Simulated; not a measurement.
# C₃H₇AlGe: a spread of methods and bases, part 2 of 2

Gaussian basis; the settings change from run to run. The steps go on from the part before.

### Step 6. wB97X/aug-cc-pVDZ

This run has a grid of angular degree 11.

in.yaml reads:

```yaml
crystal:
  periodic: [false, false, false]
  atoms:
    - {symbol: C, position_ang: [-1.702183, 0.562888, 0.827561]}
    - {symbol: Ge, position_ang: [0.020049, -0.000183, 0.072743]}
    - {symbol: Al, position_ang: [2.095857, -0.356979, 1.294743]}
    - {symbol: C, position_ang: [-0.108306, -0.903197, -1.655147]}
    - {symbol: C, position_ang: [0.218258, 0.346989, -1.840114]}
    - {symbol: H, position_ang: [-2.059022, -0.165797, 1.556862]}
    - {symbol: H, position_ang: [-1.607760, 1.530972, 1.321607]}
    - {symbol: H, position_ang: [-2.430052, 0.644343, 0.019517]}
    - {symbol: H, position_ang: [2.196812, -0.140029, 2.865956]}
    - {symbol: H, position_ang: [3.366375, -0.817369, 0.463758]}
    - {symbol: H, position_ang: [-0.325369, -1.789856, -2.238087]}
    - {symbol: H, position_ang: [0.412243, 1.033115, -2.655398]}
basis:
  gaussian: {orbitals: aug-cc-pVDZ, final_grid: {core_spheres: 5, valence_spheres: 4, degree: 11}}
hamiltonian: {xc: {name: wB97X}}
output: {forces: true}
```

Command:

```
> dft run in.yaml --threads 4 --pin off --events-out ev --progress --plain --max-ram 10444MiB
```

Output (excerpt; [...] marks lines left out):

```text
Functional definition: wB97X
  name "wB97X"
  cite "Chai & Head-Gordon, J. Chem. Phys. 128, 084106 (2008) doi:10.1063/1.2834918"
  cite "Becke, J. Chem. Phys. 107, 8554 (1997) doi:10.1063/1.475007"
[...]
  # The coefficients of nought are those of the uniform gas.
[...]
      + exact_x_lr(omega)
[...]
      + integral(e_c_pw_opposite_spin*poly(b97_u_opposite, 1, cos1, cos2, cos3, cos4))
1984 factors; integrals over basis functions are off by at most 8.6e-4 eV
850 factors; integrals over basis functions are off by at most 7.6e-6 eV
[...]
mean field -66337.46683601 eV, -2437.8569410733 hartree, gradient 7.7e-5 eV, S^2 0.000000; 0 other end points of the search recorded, 0 dependent functions left out
[...]
reference -66337.46674081 eV, -2437.8569375748 hartree; 35, 35 occupied and 160, 160 virtual orbitals, 1984 factors
Total energy: -66337.46674081 eV, -2437.8569375748 hartree
[...]
Atom 2 at     2.095857    -0.356979     1.294743 Å, force     0.044356    -0.005090     0.038826 eV/Å
Atom 3 at    -0.108306    -0.903197    -1.655147 Å, force    -0.136311    -0.487117     0.433717 eV/Å
Atom 4 at     0.218258     0.346989    -1.840114 Å, force     0.145942     0.588593     0.274413 eV/Å
Atom 5 at    -2.059022    -0.165797     1.556862 Å, force    -0.090412    -0.168224     0.152311 eV/Å
Atom 6 at    -1.607760     1.530972     1.321607 Å, force     0.012099     0.228370     0.106452 eV/Å
Atom 7 at    -2.430052     0.644343     0.019517 Å, force    -0.218407     0.029404    -0.159809 eV/Å
Atom 8 at     2.196812    -0.140029     2.865956 Å, force     0.007668     0.001955     0.037628 eV/Å
Atom 9 at     3.366375    -0.817369     0.463758 Å, force     0.002677    -0.003166    -0.011412 eV/Å
Atom 10 at    -0.325369    -1.789856    -2.238087 Å, force    -0.032595    -0.203425    -0.178342 eV/Å
Atom 11 at     0.412243     1.033115    -2.655398 Å, force     0.056760     0.135885    -0.229993 eV/Å
Dipole moment:    -0.096574     0.029220     0.032010 e Å
```

It took 3.2 s on 4 threads of AMD EPYC 9R45, shared host; peak memory 0.92 GiB.

Largest force 0.666 eV/Å, dipole 0.51 D.

### Step 7. wB97X-V/STO-3G

Set apart from the defaults: atoms shaken by 0.15 Å.

in.yaml reads:

```yaml
crystal:
  periodic: [false, false, false]
  atoms:
    - {symbol: C, position_ang: [-1.644287, 0.489283, 0.761356]}
    - {symbol: Ge, position_ang: [0.309120, -0.040525, 0.031133]}
    - {symbol: Al, position_ang: [1.929379, -0.556732, 1.210766]}
    - {symbol: C, position_ang: [-0.359699, -1.063107, -1.763492]}
    - {symbol: C, position_ang: [0.207188, 0.230625, -1.807799]}
    - {symbol: H, position_ang: [-2.138072, 0.023802, 1.697883]}
    - {symbol: H, position_ang: [-1.391727, 1.541765, 1.248345]}
    - {symbol: H, position_ang: [-2.334734, 0.559423, 0.307534]}
    - {symbol: H, position_ang: [2.174266, -0.014444, 2.921599]}
    - {symbol: H, position_ang: [3.382853, -1.054852, 0.723962]}
    - {symbol: H, position_ang: [-0.221777, -1.747712, -2.306821]}
    - {symbol: H, position_ang: [0.323164, 1.256902, -2.501279]}
basis:
  gaussian: {orbitals: STO-3G}
hamiltonian: {xc: {name: wB97X-V}}
```

The command is unchanged.

Output (excerpt; [...] marks lines left out):

```text
Functional definition: wB97X-V
  name "wB97X-V"
  cite "Mardirossian & Head-Gordon, Phys. Chem. Chem. Phys. 16, 9904 (2014) doi:10.1039/C3CP54374A"
  cite "Becke, J. Chem. Phys. 107, 8554 (1997) doi:10.1063/1.475007"
  cite "Vydrov & Van Voorhis, J. Chem. Phys. 133, 244103 (2010) doi:10.1063/1.3521275"
[...]
      + integral(e_c_pw_opposite_spin*poly(b97_u_opposite, cos0, cos1)) + vv10(b, c)
572 factors; integrals over basis functions are off by at most 5.3e-5 eV
220 factors; integrals over basis functions are off by at most 2.7e-6 eV
[...]
mean field -65554.92096054 eV, -2409.0989105784 hartree, gradient 6.7e-5 eV, S^2 0.000000; 0 other end points of the search recorded, 0 dependent functions left out
reference -65554.92095905 eV, -2409.0989105236 hartree; 35, 35 occupied and 14, 14 virtual orbitals, 572 factors
Total energy: -65554.92095905 eV, -2409.0989105236 hartree
```

Run time: 1.1 s. Hardware: 4 threads of AMD EPYC 9R45, shared host.

### Step 8. revPBE/aug-cc-pVDZ

Options: multiplicity 3, atoms shaken by 0.03 Å, D4 dispersion, high accuracy.

in.yaml reads:

```yaml
crystal:
  periodic: [false, false, false]
  atoms:
    - {symbol: C, position_ang: [-1.657668, 0.559049, 0.820163]}
    - {symbol: Ge, position_ang: [0.041821, 0.062400, 0.093998]}
    - {symbol: Al, position_ang: [2.096591, -0.320152, 1.298570]}
    - {symbol: C, position_ang: [-0.084003, -0.911113, -1.608786]}
    - {symbol: C, position_ang: [0.235239, 0.358916, -1.907169]}
    - {symbol: H, position_ang: [-2.046710, -0.170900, 1.518040]}
    - {symbol: H, position_ang: [-1.560737, 1.549878, 1.282620]}
    - {symbol: H, position_ang: [-2.443365, 0.567202, 0.038342]}
    - {symbol: H, position_ang: [2.240232, -0.164456, 2.905600]}
    - {symbol: H, position_ang: [3.377012, -0.874536, 0.439394]}
    - {symbol: H, position_ang: [-0.349596, -1.824159, -2.249783]}
    - {symbol: H, position_ang: [0.448386, 1.034100, -2.742487]}
basis:
  gaussian: {orbitals: aug-cc-pVDZ}
magnetization: {spin_polarized: true, initial_magnetization: 2}
hamiltonian: {xc: {name: revPBE}, dispersion: d4}
accuracy: high
output: {forces: true}
```

The command is unchanged.

Output (excerpt; [...] marks lines left out):

```text
Functional definition: revPBE
  name "revPBE"
  cite "Zhang & Yang, Phys. Rev. Lett. 80, 890 (1998) doi:10.1103/PhysRevLett.80.890"
  cite "Perdew, Burke & Ernzerhof, Phys. Rev. Lett. 77, 3865 (1996) doi:10.1103/PhysRevLett.77.3865"
[...]
3809 factors; integrals over basis functions are off by at most 4.7e-9 eV
[...]
mean field -66327.74389233 eV, -2437.4996294836 hartree, gradient 7.6e-8 eV, S^2 2.008230; 8 other end points of the search recorded, 0 dependent functions left out
[...]
reference -66327.74390797 eV, -2437.4996300583 hartree; 36, 34 occupied and 159, 161 virtual orbitals, 3809 factors
Total energy: -66328.45707966 eV, -2437.5258386347 hartree
Atom 0 at    -1.657668     0.559049     0.820163 Å, force    -1.240492    -0.010385    -0.483415 eV/Å
Atom 1 at     0.041821     0.062400     0.093998 Å, force     0.904413    -0.019162     1.435843 eV/Å
Atom 2 at     2.096591    -0.320152     1.298570 Å, force     1.121188     0.000114     0.371626 eV/Å
Atom 3 at    -0.084003    -0.911113    -1.608786 Å, force    -0.369479     0.296751    -1.789914 eV/Å
Atom 4 at     0.235239     0.358916    -1.907169 Å, force    -0.593852    -1.555607    -1.039676 eV/Å
Atom 5 at    -2.046710    -0.170900     1.518040 Å, force    -0.015008    -0.409440     0.885041 eV/Å
Atom 6 at    -1.560737     1.549878     1.282620 Å, force    -0.022158     0.127247     0.200535 eV/Å
Atom 7 at    -2.443365     0.567202     0.038342 Å, force     0.231403     0.283086    -0.195667 eV/Å
Atom 8 at     2.240232    -0.164456     2.905600 Å, force    -0.310535     0.083573    -0.100459 eV/Å
Atom 9 at     3.377012    -0.874536     0.439394 Å, force    -0.407082     0.098852    -0.040905 eV/Å
Atom 10 at    -0.349596    -1.824159    -2.249783 Å, force     0.152133     0.833708     0.749856 eV/Å
Atom 11 at     0.448386     1.034100    -2.742487 Å, force     0.549469     0.271264     0.007134 eV/Å
Dipole moment:    -0.849904     0.158735    -0.591367 e Å
```

It took 15 s on 4 threads of AMD EPYC 9R45, shared host; peak memory 1.4 GiB.

Largest force 1.963 eV/Å, dipole 5.03 D, ⟨S²⟩ 2.008.

### Step 9. SVWN5/6-31G*

Set apart from the defaults: charge -1, multiplicity 2, restricted open-shell orbitals, high accuracy.

in.yaml reads:

```yaml
crystal:
  periodic: [false, false, false]
  atoms:
    - {symbol: C, position_ang: [-1.702183, 0.562888, 0.827561]}
    - {symbol: Ge, position_ang: [0.020049, -0.000183, 0.072743]}
    - {symbol: Al, position_ang: [2.095857, -0.356979, 1.294743]}
    - {symbol: C, position_ang: [-0.108306, -0.903197, -1.655147]}
    - {symbol: C, position_ang: [0.218258, 0.346989, -1.840114]}
    - {symbol: H, position_ang: [-2.059022, -0.165797, 1.556862]}
    - {symbol: H, position_ang: [-1.607760, 1.530972, 1.321607]}
    - {symbol: H, position_ang: [-2.430052, 0.644343, 0.019517]}
    - {symbol: H, position_ang: [2.196812, -0.140029, 2.865956]}
    - {symbol: H, position_ang: [3.366375, -0.817369, 0.463758]}
    - {symbol: H, position_ang: [-0.325369, -1.789856, -2.238087]}
    - {symbol: H, position_ang: [0.412243, 1.033115, -2.655398]}
basis:
  gaussian: {orbitals: "6-31G*"}
total_charge: -1
magnetization: {spin_polarized: false, initial_magnetization: 1}
hamiltonian: {xc: {name: SVWN5}}
accuracy: high
output: {forces: true}
```

The command is unchanged.

Output (excerpt; [...] marks lines left out):

```text
Functional definition: SVWN5
  name "SVWN5"
  cite "Dirac, Proc. Camb. Phil. Soc. 26, 376 (1930) doi:10.1017/S0305004100016108"
  cite "Slater, Phys. Rev. 81, 385 (1951) doi:10.1103/PhysRev.81.385"
  cite "Vosko, Wilk & Nusair, Can. J. Phys. 58, 1200 (1980) doi:10.1139/p80-159"
[...]
2502 factors; integrals over basis functions are off by at most 4.6e-9 eV
[...]
mean field -66185.56000200 eV, -2432.2744678895 hartree, gradient 4.5e-8 eV, S^2 0.750000; 1 other end points of the search recorded, 0 dependent functions left out
[...]
reference -66185.56000630 eV, -2432.2744680476 hartree; 36, 35 occupied and 77, 78 virtual orbitals, 2502 factors
Total energy: -66185.56000630 eV, -2432.2744680476 hartree
Atom 0 at    -1.702183     0.562888     0.827561 Å, force     0.128371    -0.084850    -0.324071 eV/Å
Atom 1 at     0.020049    -0.000183     0.072743 Å, force     0.850592    -0.152374     0.438190 eV/Å
Atom 2 at     2.095857    -0.356979     1.294743 Å, force    -0.455014     0.106427    -0.065676 eV/Å
Atom 3 at    -0.108306    -0.903197    -1.655147 Å, force    -0.659852    -0.741915     0.542493 eV/Å
Atom 4 at     0.218258     0.346989    -1.840114 Å, force    -0.182766     1.083604     0.274595 eV/Å
Atom 5 at    -2.059022    -0.165797     1.556862 Å, force    -0.084515    -0.312652     0.277099 eV/Å
Atom 6 at    -1.607760     1.530972     1.321607 Å, force     0.100363     0.372816     0.180203 eV/Å
Atom 7 at    -2.430052     0.644343     0.019517 Å, force    -0.350001     0.047801    -0.326311 eV/Å
Atom 8 at     2.196812    -0.140029     2.865956 Å, force     0.013039     0.062853     0.432062 eV/Å
Atom 9 at     3.366375    -0.817369     0.463758 Å, force     0.319409    -0.122248    -0.252800 eV/Å
Atom 10 at    -0.325369    -1.789856    -2.238087 Å, force     0.056514    -0.526979    -0.528721 eV/Å
Atom 11 at     0.412243     1.033115    -2.655398 Å, force     0.263859     0.267517    -0.647063 eV/Å
Dipole moment:    -1.321688     0.238740    -0.707758 e Å
```

It took 2.8 s on 4 threads of AMD EPYC 9R45, shared host; peak memory 0.42 GiB.

Largest force 1.133 eV/Å.

### Step 10. B3LYP5/6-31G*

Options: charge +1, multiplicity 2.

in.yaml: that of step 9 with these lines changed.

```diff
@@ -17,6 +17,4 @@
   gaussian: {orbitals: "6-31G*"}
-total_charge: -1
-magnetization: {spin_polarized: false, initial_magnetization: 1}
-hamiltonian: {xc: {name: SVWN5}}
-accuracy: high
-output: {forces: true}
+total_charge: 1
+magnetization: {spin_polarized: true, initial_magnetization: 1}
+hamiltonian: {xc: {name: B3LYP5}}
```

The command is unchanged.

Output (excerpt; [...] marks lines left out):

```text
Functional definition: B3LYP5
  name "B3LYP5"
  cite "Stephens, Devlin, Chabalowski & Frisch, J. Phys. Chem. 98, 11623 (1994) doi:10.1021/j100096a001"
  cite "Becke, Phys. Rev. A 38, 3098 (1988) doi:10.1103/PhysRevA.38.3098"
  cite "Lee, Yang & Parr, Phys. Rev. B 37, 785 (1988) doi:10.1103/PhysRevB.37.785"
  cite "Vosko, Wilk & Nusair, Can. J. Phys. 58, 1200 (1980) doi:10.1139/p80-159"
[...]
1127 factors; integrals over basis functions are off by at most 1.1e-3 eV
[...]
mean field -66316.19554535 eV, -2437.0752355599 hartree, gradient 6.4e-6 eV, S^2 0.752392; 6 other end points of the search recorded, 0 dependent functions left out
reference -66316.19582667 eV, -2437.0752458981 hartree; 35, 34 occupied and 78, 79 virtual orbitals, 1127 factors
Total energy: -66316.19582667 eV, -2437.0752458981 hartree
```

Run time: 5.5 s. Hardware: 4 threads of AMD EPYC 9R45, shared host; peak memory 0.45 GiB.

⟨S²⟩ 0.752.

### Step 11. All runs side by side

```csv
level,charge,multiplicity,geometry,functions,energy (eV),time
r2SCANh/6-31G,0,1,shaken,83,-66321.369,1.2 s
CAM-B3LYP/aug-cc-pVDZ,0,1,"shaken, point charge",195,-66338.089,1.9 s
BHLYP/6-31G,0,1,relaxed,83,-66324.348,1.3 s
SPW92/aug-cc-pVTZ,0,3,shaken,408,-66191.878,16 s
wB97X/aug-cc-pVDZ,0,1,relaxed,195,-66337.467,3.2 s
wB97X-V/STO-3G,0,1,shaken,49,-65554.921,1.1 s
revPBE/aug-cc-pVDZ,0,3,shaken,195,-66328.457,15 s
SVWN5/6-31G*,-1,2,relaxed,113,-66185.560,2.8 s
B3LYP5/6-31G*,1,2,relaxed,113,-66316.196,5.5 s
```

### Step 12. Summary of results

What follows sums up all 2 parts.

```
                                         quantity                    value
                                             runs                        9
                                         quickest    wB97X-V/STO-3G, 1.1 s
                                          slowest  SPW92/aug-cc-pVTZ, 16 s
spread of total energies, same state and geometry                  13.1 eV
                  dipole, same state and geometry           0.47 to 0.51 D
```

What this shows: Run time spans a factor of 13, from wB97X-V/STO-3G to SPW92/aug-cc-pVTZ. The jobs differ in tasks and options as well as level. The totals spread over 13 eV; they can't be compared across methods or bases. At the PBE0-D4/def2-TZVP geometry and in the same state, the sound runs without point charges leave forces up to 0.97 eV/Å (BHLYP/6-31G), against 12.8 eV/Å where the atoms were moved.
